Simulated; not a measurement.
# BGeHO (triplet): correlated methods under varied settings

What do other methods and options give for BGeHO (triplet) at this geometry, and how long do they take?

Computed with an electronic-structure code, Gaussian basis. Level: the settings change from run to run.

18 further runs of the same task are left out: 7 that didn't finish, 11 set aside as unsound or not needed.

## (1) The system

The geometry is a PBE0/def2-TZVP stationary point (not a proven minimum). No spin-orbit coupling is included. The filled d shell of Ge may be among the frozen orbitals whatever the setting's name suggests; the logs give the count.

4 atoms, charge 0, spin multiplicity 3.

Atoms are counted from 1 here; the program's logs count them from 0.

Bond lengths: B1–Ge2 1.881 Å, B1–H4 1.179 Å, Ge2–O3 1.621 Å. Angles: Ge2–B1–H4 147.6°, B1–Ge2–O3 164.6°.

## (2) MP2 on UHF/cc-pVDZ

in.yaml

```yaml
crystal:
  periodic: [false, false, false]
  atoms:
    - {symbol: B, position_ang: [0.000000, -0.238269, 1.884941]}
    - {symbol: Ge, position_ang: [0.000000, 0.058641, 0.027161]}
    - {symbol: O, position_ang: [0.000000, -0.119633, -1.583969]}
    - {symbol: H, position_ang: [0.000000, 0.228485, 2.967944]}
basis:
  gaussian: {orbitals: cc-pVDZ, fitting: {mean_field: def2-universal-jkfit}}
magnetization: {spin_polarized: true, initial_magnetization: 2}
correlation: {method: mp2, electrons: outside_noble_gas}
```

On the command line:

```sh
$ dft run in.yaml --threads 1 --pin off --events-out ev --progress --plain --max-ram 2393MiB
```

The program printed:

```text
Functional definition: HF
  name "HF"
  cite "Fock, Z. Phys. 61, 126 (1930) doi:10.1007/BF01340294"
  parent pbe
  exchange = exact_x
  correlation = 0
436 factors; integrals over basis functions are off by at most 2.5e-1 eV
mean field evaluation 1: about -59188.6950 eV, gradient 3.1e1 eV
mean field evaluation 2: about -59186.0719 eV, gradient 4.3e1 eV
mean field evaluation 4: about -59193.8564 eV, gradient 9.6e-1 eV
mean field evaluation 8: about -59193.8856 eV, gradient 1.8e-5 eV
mean field evaluation 16: about -59188.1270 eV, gradient 2.2e1 eV
mean field evaluation 32: about -59193.8856 eV, gradient 2.8e-6 eV
mean field evaluation 64: about -59191.2935 eV, gradient 1.7e-4 eV
mean field -59193.88558241 eV, -2175.3351720970 hartree, gradient 2.2e-6 eV, S^2 2.043136; 10 other end points of the search recorded, 0 dependent functions left out
16 core orbitals not correlated: weight in the atoms' cores, before any rotation towards them, 0.986 or more for the frozen orbitals, at most 0.013 for the correlated occupied ones
reference -59193.88558241 eV, -2175.3351720970 hartree; 8, 6 occupied and 36, 38 virtual orbitals, 436 factors
second order -9.17691945 eV of doubles, -0.00000000 eV of singles
Total energy: -59203.06250186 eV, -2175.6724176664 hartree
```

Wall time 7 s (1 thread of Arm Neoverse V1, shared host).

From the report: ⟨S²⟩ of the determinant 2.043 (pure triplet: 2.00).

## (3) HF/6-31G

in.yaml

```yaml
crystal:
  periodic: [false, false, false]
  atoms:
    - {symbol: B, position_ang: [0.000000, -0.238269, 1.884941]}
    - {symbol: Ge, position_ang: [0.000000, 0.058641, 0.027161]}
    - {symbol: O, position_ang: [0.000000, -0.119633, -1.583969]}
    - {symbol: H, position_ang: [0.000000, 0.228485, 2.967944]}
basis:
  gaussian: {orbitals: 6-31G}
magnetization: {spin_polarized: false, initial_magnetization: 2}
hamiltonian: {xc: hf}
output: {orbitals: {seedname: orbitals}}
```

The command is unchanged.

The program printed:

```text
Functional definition: HF
  name "HF"
  cite "Fock, Z. Phys. 61, 126 (1930) doi:10.1007/BF01340294"
  parent pbe
  exchange = exact_x
  correlation = 0
488 factors; integrals over basis functions are off by at most 2.5e-4 eV
mean field evaluation 1: about -59177.7737 eV, gradient 4.6e1 eV
mean field evaluation 2: about -59177.8345 eV, gradient 4.6e1 eV
mean field evaluation 4: about -59182.8971 eV, gradient 1.6e1 eV
mean field evaluation 8: about -59183.9422 eV, gradient 1.8e0 eV
mean field evaluation 16: about -59183.9850 eV, gradient 1.8e-5 eV
mean field evaluation 32: about -59175.3436 eV, gradient 3.5e0 eV
mean field evaluation 64: about -59157.6891 eV, gradient 8.7e1 eV
mean field evaluation 96: about -59178.7904 eV, gradient 7.9e0 eV
mean field evaluation 128: about -59183.0845 eV, gradient 4.6e0 eV
mean field -59183.98502284 eV, -2174.9713332437 hartree, gradient 3.9e-5 eV, S^2 2.000000; 1 other end points of the search recorded, 0 dependent functions left out
reference -59183.98502284 eV, -2174.9713332437 hartree; 24, 22 occupied and 25, 27 virtual orbitals, 488 factors
Total energy: -59183.98502284 eV, -2174.9713332437 hartree
```

Wall time 1.3 s (1 thread of Arm Neoverse V1, shared host).

## (4) BCCD(T) on UHF/STO-3G

in.yaml, as its differences from that of step 3:

```diff
@@ -8,5 +8,4 @@
 basis:
-  gaussian: {orbitals: 6-31G}
-magnetization: {spin_polarized: false, initial_magnetization: 2}
-hamiltonian: {xc: hf}
-output: {orbitals: {seedname: orbitals}}
+  gaussian: {orbitals: STO-3G}
+magnetization: {spin_polarized: true, initial_magnetization: 2}
+correlation: {method: bccd_t, electrons: valence}
```

The command is unchanged.

The program printed, shortened:

```text
Functional definition: HF
  name "HF"
  cite "Fock, Z. Phys. 61, 126 (1930) doi:10.1007/BF01340294"
  parent pbe
[...]
327 factors; integrals over basis functions are off by at most 3.4e-5 eV
[...]
mean field -58514.92319903 eV, -2150.3837647247 hartree, gradient 9.7e-8 eV, S^2 2.403785; 32 other end points of the search recorded, 0 dependent functions left out
determinant -58514.92319903 eV, -2150.3837647247 hartree, with singles and doubles -58519.44544395 eV, -2150.5499541604 hartree
determinant -58514.85316668 eV, -2150.3811910834 hartree, with singles and doubles -58519.42785629 eV, -2150.5493078257 hartree
determinant -58514.70492612 eV, -2150.3757433434 hartree, with singles and doubles -58519.40834169 eV, -2150.5485906775 hartree
determinant -58514.02146070 eV, -2150.3506264523 hartree, with singles and doubles -58519.12978582 eV, -2150.5383539381 hartree
[...]
determinant -58513.94057023 eV, -2150.3476537824 hartree, with singles and doubles -58519.28250884 eV, -2150.5439664055 hartree
determinant -58513.48104947 eV, -2150.3307667062 hartree, with singles and doubles -58519.50132570 eV, -2150.5520077767 hartree
11 core orbitals not correlated: weight in the atoms' cores, before any rotation towards them, 1.000 or more for the frozen orbitals, at most 0.000 for the correlated occupied ones
reference -58514.92319903 eV, -2150.3837647247 hartree; 13, 11 occupied and 5, 7 virtual orbitals, 327 factors
second order -2.93366720 eV of doubles, -0.00000000 eV of singles
cycle   1  -4.07581548 eV  change    4.8e-1 eV  update   1.1e-1
[...]
cycle  15  -4.34124176 eV  change   -2.1e-5 eV  update   1.3e-5
perturbative correction -0.50591904 eV, -0.0185921818 hartree
WARN: the results are in doubt because among natural orbitals full CI differs from the method by -0.100 eV
Total energy: -58519.77035982 eV, -2150.5618945986 hartree
In doubt: among natural orbitals full CI differs from the method by -0.100 eV
```

Wall time 14 s (1 thread of Arm Neoverse V1, shared host).

From the report: ⟨S²⟩ of the determinant 2.404 (pure triplet: 2.00); correlation -4.8472 eV; largest double amplitude 0.13. The program marks this result as in doubt; its last lines say why.

## (5) BCCD(T) on UHF/cc-pVDZ

in.yaml, as its differences from that of step 4:

```diff
@@ -8,4 +8,6 @@
 basis:
-  gaussian: {orbitals: STO-3G}
+  gaussian: {orbitals: cc-pVDZ}
 magnetization: {spin_polarized: true, initial_magnetization: 2}
-correlation: {method: bccd_t, electrons: valence}
+hamiltonian: {pseudopotentials: {relativity: scalar}}
+correlation: {method: bccd_t, electrons: outside_noble_gas}
+accuracy: high
```

Launched as before.

The program printed, shortened:

```text
Functional definition: HF
  name "HF"
  cite "Fock, Z. Phys. 61, 126 (1930) doi:10.1007/BF01340294"
  parent pbe
[...]
1196 factors; integrals over basis functions are off by at most 4.6e-9 eV
[...]
mean field -59661.14379599 eV, -2192.5065947270 hartree, gradient 5.5e-8 eV, S^2 2.043772; 15 other end points of the search recorded, 0 dependent functions left out
determinant -59661.14379599 eV, -2192.5065947270 hartree, with singles and doubles -59670.72771230 eV, -2192.8587971550 hartree
determinant -59658.76938913 eV, -2192.4193368841 hartree, with singles and doubles -59667.70344272 eV, -2192.7476572979 hartree
determinant -59658.75230350 eV, -2192.4187089989 hartree, with singles and doubles -59667.43418667 eV, -2192.7377623206 hartree
determinant -59658.70231221 eV, -2192.4168718529 hartree, with singles and doubles -59667.48473328 eV, -2192.7396198741 hartree
[...]
determinant -59658.35050876 eV, -2192.4039433147 hartree, with singles and doubles -59667.66664965 eV, -2192.7463051775 hartree
determinant -59658.27897492 eV, -2192.4013144943 hartree, with singles and doubles -59667.75564459 eV, -2192.7495756814 hartree
determinant -59657.90781454 eV, -2192.3876746019 hartree, with singles and doubles -59666.58326701 eV, -2192.7064915999 hartree
16 core orbitals not correlated: weight in the atoms' cores, before any rotation towards them, 0.985 or more for the frozen orbitals, at most 0.013 for the correlated occupied ones
reference -59661.14379599 eV, -2192.5065947270 hartree; 8, 6 occupied and 36, 38 virtual orbitals, 1196 factors
second order -9.19267239 eV of doubles, -0.00000000 eV of singles
cycle   1  -9.46217594 eV  change    1.2e-1 eV  update   3.9e-2
[...]
cycle  27  -9.50383427 eV  change   4.1e-10 eV  update   1.3e-9
perturbative correction -0.53641049 eV, -0.0197127220 hartree
Total energy: -59671.18404075 eV, -2192.8755669164 hartree
Relativity: scalar
```

It took 59 s on 1 thread of Arm Neoverse V1, shared host; peak memory 0.3 GiB.

From the report: ⟨S²⟩ of the determinant 2.044 (pure triplet: 2.00); correlation -10.0402 eV; largest double amplitude 0.06.

## (6) CISD/cc-pVDZ

in.yaml

```yaml
crystal:
  periodic: [false, false, false]
  atoms:
    - {symbol: B, position_ang: [0.000000, -0.238269, 1.884941]}
    - {symbol: Ge, position_ang: [0.000000, 0.058641, 0.027161]}
    - {symbol: O, position_ang: [0.000000, -0.119633, -1.583969]}
    - {symbol: H, position_ang: [0.000000, 0.228485, 2.967944]}
basis:
  gaussian: {orbitals: cc-pVDZ}
magnetization: {spin_polarized: false, initial_magnetization: 2}
correlation: {active_space: {ras: {orbitals: [11, 2, 36], electrons: 24, max_holes: 2, max_particles: 2}, fixed_orbitals: true}}
```

The command is unchanged.

The program printed:

```text
Functional definition: HF
  name "HF"
  cite "Fock, Z. Phys. 61, 126 (1930) doi:10.1007/BF01340294"
  parent pbe
  exchange = exact_x
  correlation = 0
635 factors; integrals over basis functions are off by at most 1.3e-3 eV
mean field evaluation 1: about -59188.3521 eV, gradient 4.4e1 eV
mean field evaluation 2: about -59188.3835 eV, gradient 4.4e1 eV
mean field evaluation 4: about -59192.9519 eV, gradient 1.3e1 eV
mean field evaluation 8: about -59193.7030 eV, gradient 1.1e0 eV
mean field evaluation 16: about -59193.7260 eV, gradient 1.4e-6 eV
mean field evaluation 32: about -59188.3040 eV, gradient 8.6e0 eV
mean field evaluation 64: about -59192.7117 eV, gradient 1.3e1 eV
mean field evaluation 96: about -59193.7126 eV, gradient 7.9e-1 eV
mean field -59193.72599468 eV, -2175.3293073558 hartree, gradient 1.6e-6 eV, S^2 2.000000; 6 other end points of the search recorded, 0 dependent functions left out
reference -59193.72599468 eV, -2175.3293073558 hartree; 24, 22 occupied and 36, 38 virtual orbitals, 635 factors
state -59202.87639437 eV, -2175.6655783421 hartree
Total energy: -59202.87639437 eV, -2175.6655783421 hartree
```

It took 1.7 min on 1 thread of Arm Neoverse V1, shared host; peak memory 0.48 GiB.

From the report: 660,902 determinants.

## (7) The runs in one table

 † marks a result that the program doubts.

```
                                  level         correlated  functions  energy (eV)     time
                     MP2 on UHF/cc-pVDZ  outside noble gas         60  -59203.0625      7 s
                               HF/6-31G                            49  -59183.9850    1.3 s
                BCCD(T) on UHF/STO-3G †            valence         29  -58519.7704     14 s
BCCD(T) on UHF/cc-pVDZ (relativity set)  outside noble gas         60  -59671.1840     59 s
                           CISD/cc-pVDZ            valence         60  -59202.8764  1.7 min
```

## (8) Outcome

| quantity | value |
| --- | --- |
| runs | 5 |
| quickest | HF/6-31G, 1.3 s |
| slowest | CISD/cc-pVDZ, 1.7 min |

**Reading.** Total energies in different bases, with other cores or another treatment of relativity can't be set against each other. CISD/cc-pVDZ took 76 times as long as HF/6-31G; the jobs differ in more than the method.
